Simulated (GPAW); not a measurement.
# Sc2C (P-3m1) in GPAW: single point with PBE

Aim: the single point of Sc2C with PBE.

Program: GPAW 26.7.0. These are calculated values, not measurements. Logs are shortened: lines on timing, memory, paths and dates and some standing lists are left out, and cuts for length are marked. The log counts tension as positive stress, the text compression.

## Step 1: The crystal as given

Symmetry: P-3m1, No. 164, trigonal system. Conventional cell: a = 3.333 Å, b = 3.333 Å, c = 5.650 Å, α = 90.00°, β = 90.00°, γ = 120.00°. Around Sc (site symmetry 3m) lie 3 C at 2.28 Å. C (site symmetry -3m) is surrounded by 6 Sc at 2.28 Å.

The cell comes from a database or a generator and needn't be the stable form of this composition.

## Step 2: Single point, PBE

The input, Sc2C.xyz:

```xyz
3
Lattice="3.3328371529 0.0000000000 0.0000000000 -1.6664185764 2.8863216411 0.0000000000 0.0000000000 0.0000000000 5.6498681600" Properties=species:S:1:pos:R:3 pbc="T T T"
Sc    -0.0000000001      1.9242144275      1.5957280281
Sc     1.6664185766      0.9621072136      4.0541401319
C      0.0000000000      0.0000000000      2.8249340800
```

Potentials or basis: GPAW PAW data sets (gpaw-data 1.2.1), pw.

Started as:

```sh
> OMP_NUM_THREADS=1 gpaw run Sc2C.xyz -p 'mode=PW(800),xc=PBE,kpts={size:(9,9,5),gamma:True},occupations={name:fermi-dirac,width:0.05},nbands=27,convergence={density:1e-05,energy:1e-05},maxiter=150,txt=gpaw.txt' --properties efs -w gs.gpw
```

Output:

```text
__  _  _
 | _ |_)|_||  |
 |__||  | ||/\| - 26.7.0

Input parameters:
  mode=PW(ecut=800.0),
  convergence={'density': 1e-05, 'energy': 1e-05},
  kpts=MonkhorstPack(size=[9, 9, 5], gamma=True),
  maxiter=150,
  nbands=27,
  occupations=Occupations(name='fermi-dirac', width=0.05),
  xc=XC(name='PBE')

Diagonalizing LCAO Hamiltonian
Converting LCAO to pw mode

            Sc

       C Sc

Atoms  # Å, Bohr magnetons
|   | symbol |         x |        y |        z |    initial magnetic moments |
|---|--------|-----------|----------|----------|-----------------------------|
| 0 |     Sc | -0.000000 | 1.924214 | 1.595728 | ( 0.0000,  0.0000,  0.0000) |
| 1 |     Sc |  1.666419 | 0.962107 | 4.054140 | ( 0.0000,  0.0000,  0.0000) |
| 2 |      C |  0.000000 | 0.000000 | 2.824934 | ( 0.0000,  0.0000,  0.0000) |

Unit cell  # Å
| periodic |         x |        y |        z |  lengths |     angles |
|----------|-----------|----------|----------|----------|------------|
|      yes |  3.332837 | 0.000000 | 0.000000 | 3.332837 |  90.000000 |
|      yes | -1.666419 | 2.886322 | 0.000000 | 3.332837 |  90.000000 |
|      yes |  0.000000 | 0.000000 | 5.649868 | 5.649868 | 120.000000 |

Number of symmetries: 12
Symmetry operations  # r_c * U_cc + t_c -> r_c
|    | kind |            matrix            |
|----|------|------------------------------|
|  0 |  σ   |  1, 1, 0,  0,-1, 0,  0, 0, 1 |
|  1 |  S6  |  1, 1, 0, -1, 0, 0,  0, 0,-1 |
|  2 |  E   |  1, 0, 0,  0, 1, 0,  0, 0, 1 |
|  3 |  C2  |  1, 0, 0, -1,-1, 0,  0, 0,-1 |
|  4 |  C2  |  0, 1, 0,  1, 0, 0,  0, 0,-1 |
|  5 |  C3  |  0, 1, 0, -1,-1, 0,  0, 0, 1 |
|  6 |  S6  |  0,-1, 0,  1, 1, 0,  0, 0,-1 |
|  7 |  σ   |  0,-1, 0, -1, 0, 0,  0, 0, 1 |
|  8 |  σ   | -1, 0, 0,  1, 1, 0,  0, 0, 1 |
|  9 |  i   | -1, 0, 0,  0,-1, 0,  0, 0,-1 |
| 10 |  C3  | -1,-1, 0,  1, 0, 0,  0, 0, 1 |
| 11 |  C2  | -1,-1, 0,  0, 1, 0,  0, 0,-1 |

BZ-sampling:
  Number of BZ points: 405
  Number of IBZ points: 50

  Monkhorst-Pack size: [9, 9, 5]
  Monkhorst-Pack shift: [0, 0, 0]

K-points  # in reciprocal-cell coordinates
|     |                                coordinates |     weight |
|-----|--------------------------------------------|------------|
|   0 | (  0.00000000,   0.00000000,   0.00000000) | 0.00246914 |
|   1 | (  0.00000000,   0.00000000,   0.20000000) | 0.00493827 |
|   2 | (  0.00000000,   0.00000000,   0.40000000) | 0.00493827 |
|   3 | (  0.11111111,   0.00000000,  -0.40000000) | 0.01481481 |
|   4 | (  0.11111111,   0.00000000,  -0.20000000) | 0.01481481 |
|   5 | (  0.11111111,   0.00000000,   0.00000000) | 0.01481481 |
|   6 | (  0.11111111,   0.00000000,   0.20000000) | 0.01481481 |
|   7 | (  0.11111111,   0.00000000,   0.40000000) | 0.01481481 |
|   8 | (  0.22222222,  -0.11111111,   0.00000000) | 0.01481481 |
|   9 | (  0.22222222,  -0.11111111,   0.20000000) | 0.02962963 |
| ... |                                            |            |
|  49 | (  0.44444444,   0.44444444,   0.40000000) | 0.02962963 |

Plane wave coefficients: 2822
Cutoff: 800.0 eV

Spin-components: 1 (collinear spins)
Bands:           27
Projectors:      17
Spin-degeneracy: 2
Datatype:        complex128

Density:
  Valence electrons: 26.0
  Components: 1
  Grid points: [24 24 40]
  Charge: 0.0  # |e|

Potential:
  Grid points: [24 24 40]

species:
  Sc:
    name:    Scandium
    Z:       21.0
    valence: 11
    core:    10
    charge:  0.0  # [|e|]
    compensation charges:
      type: gauss
      rc: 0.39  # [Å]
      lmax: 2
    cutoffs:
      filter: 2.14  # [Å]
      core: 1.08  # [Å]
    projectors
    | kind |    occ | energy [eV] | rcut [Å] |
    |------|--------|-------------|----------|
    |   3s |  2.000 |     -55.031 |    1.228 |
    |   4s |  2.000 |      -4.183 |    1.228 |
    |   3p |  6.000 |     -33.625 |    1.281 |
    |   4p |  0.000 |      -1.467 |    1.281 |
    |   3d |  1.000 |      -3.233 |    1.196 |
    |    d |        |      23.979 |    1.196 |

    Using partial waves for Sc as LCAO basis

  C:
    name:    Carbon
    Z:       6.0
    valence: 4
    core:    2
    charge:  0.0  # [|e|]
    compensation charges:
      type: gauss
      rc: 0.20  # [Å]
      lmax: 2
    cutoffs:
      filter: 1.14  # [Å]
      core: 1.14  # [Å]
    projectors
    | kind |    occ | energy [eV] | rcut [Å] |
    |------|--------|-------------|----------|
    |   2s |  2.000 |     -13.751 |    0.635 |
    |   2p |  2.000 |      -5.284 |    0.635 |
    |    s |        |      13.461 |    0.635 |
    |    p |        |      21.927 |    0.635 |
    |    d |        |       0.000 |    0.635 |

    Using partial waves for C as LCAO basis

Reference energy: -42605.394356  # eV

eigensolver:
  PPCG
  Converge bands: occupied
  niter=2

density mixing:
  MSR1-Mixer
  Pratt-step length: 0.05
  Maximum mixing coefficient: 0.75
  Old densities: 10
  SVD Regularization: 0.005
  Good broyden scale: 1.0
  Trust region scale: 1.0
  Backstep threshold: 4.0
  History deletion threshold: 6.0
  Fourier metric: weight=20.0, sigma=0.015

occupation numbers:
  Fermi-Dirac:
    width: 0.0500  # eV

poisson solver:
  ecut: 6400.0  # eV

xc functional:
  name: PBE with 2 nearest neighbor stencil

convergence criteria:
- Maximum integral of absolute [dens]ity change: 1e-05 electrons / valence electron
- Maximum [total energy] change in last 3 cyles: 1e-05 eV / valence electron
- Maximum integral of absolute [eigenst]ate change: 4e-08 eV^2 / valence electron
maximum number of iterations: 150

SCF iterations
|iter     | |      energy | eigst |  dens |
|---------|-|-------------|-------|-------|
|iter:   1| |  -23.764572 | +0.46 |       |
|iter:   2| |  -22.348882 | -0.86 | -0.88 |
|iter:   3| |  -19.896508 | -0.50 | -0.95 |
|iter:   4| |  -19.879038 | -1.82 | -1.53 |
|iter:   5| |  -19.887197 | -2.51 | -1.74 |
|iter:   6| |  -19.886527 | -3.46 | -2.46 |
|iter:   7| |  -19.886607 | -4.31 | -2.93 |
|iter:   8| |  -19.886608c| -5.56 | -3.60 |
|iter:   9| |  -19.886610c| -6.61 | -4.01 |
|iter:  10| |  -19.886610c| -7.91c| -4.82 |
|iter:  11| |  -19.886610c| -8.60c| -5.49c|

Converged in 11 steps
Energy contributions relative to reference atoms: (reference = -42605.394356)

Energy contributions:
  Kinetic:           8.187531
  Coulomb:          -8.820880
  Zero:              0.314343
  External:          0.000000
  Xc:              -19.555602
  Entropy:          -0.024002
  Spinorbit:         0.000000
  ----------------------------
  Free energy:     -19.898611
  Extrapolated:    -19.886610

dipole moment: (-3.314540, -5.740951, 0.000002)  # |e|*Ang

Fermi level: 6.036
Eigenvalues  # (at kpt = [0.000, 0.000, 0.000])
| band index |      eig [eV] | occ [0-2] |
|------------|---------------|-----------|
|          0 |       -43.095 |     2.000 |
|        ... |               |           |
|          5 |       -21.553 |     2.000 |
|          6 |       -21.547 |     2.000 |
|          7 |       -21.547 |     2.000 |
|          8 |        -3.999 |     2.000 |
|          9 |         2.343 |     2.000 |
|         10 |         3.829 |     2.000 |
[... 8 lines left out ...]
|         19 |         9.471 |     0.000 |
|         20 |        10.219 |     0.000 |
|        ... |               |           |
|         26 |        20.822 |     0.000 |

No gap
No difference between direct/indirect transitions

Forces  # eV/Ang
|        x |        y |        z |
|----------|----------|----------|
|  0.00000 |  0.00000 |  0.07521 |  # Sc   0
| -0.00000 | -0.00000 | -0.07521 |  # Sc   1
|  0.00000 | -0.00000 |  0.00000 |  # C    2

Stress tensor  # eV/Ang^3
|         x |         y |         z |
|-----------|-----------|-----------|
|  0.005607 | -0.000000 |  0.000000 |
| -0.000000 |  0.005607 | -0.000000 |
|  0.000000 | -0.000000 |  0.001137 |

# Writing to gs.gpw (mode='')
```

Run time: 83 s. Hardware: 1 thread of Arm Neoverse V1, shared host; peak memory 0.25 GiB.

What came out:

```
Free energy            : -19.8986 eV
Pressure               : -0.7 GPa
Largest force          : 0.075 eV/Å
Band gap on the k mesh : none (metal or under the smearing width)
```

Forces on the atoms (eV/Å):
```
Sc   0.000  0.000  0.075
Sc   0.000  0.000 -0.075
C    0.000  0.000  0.000
```

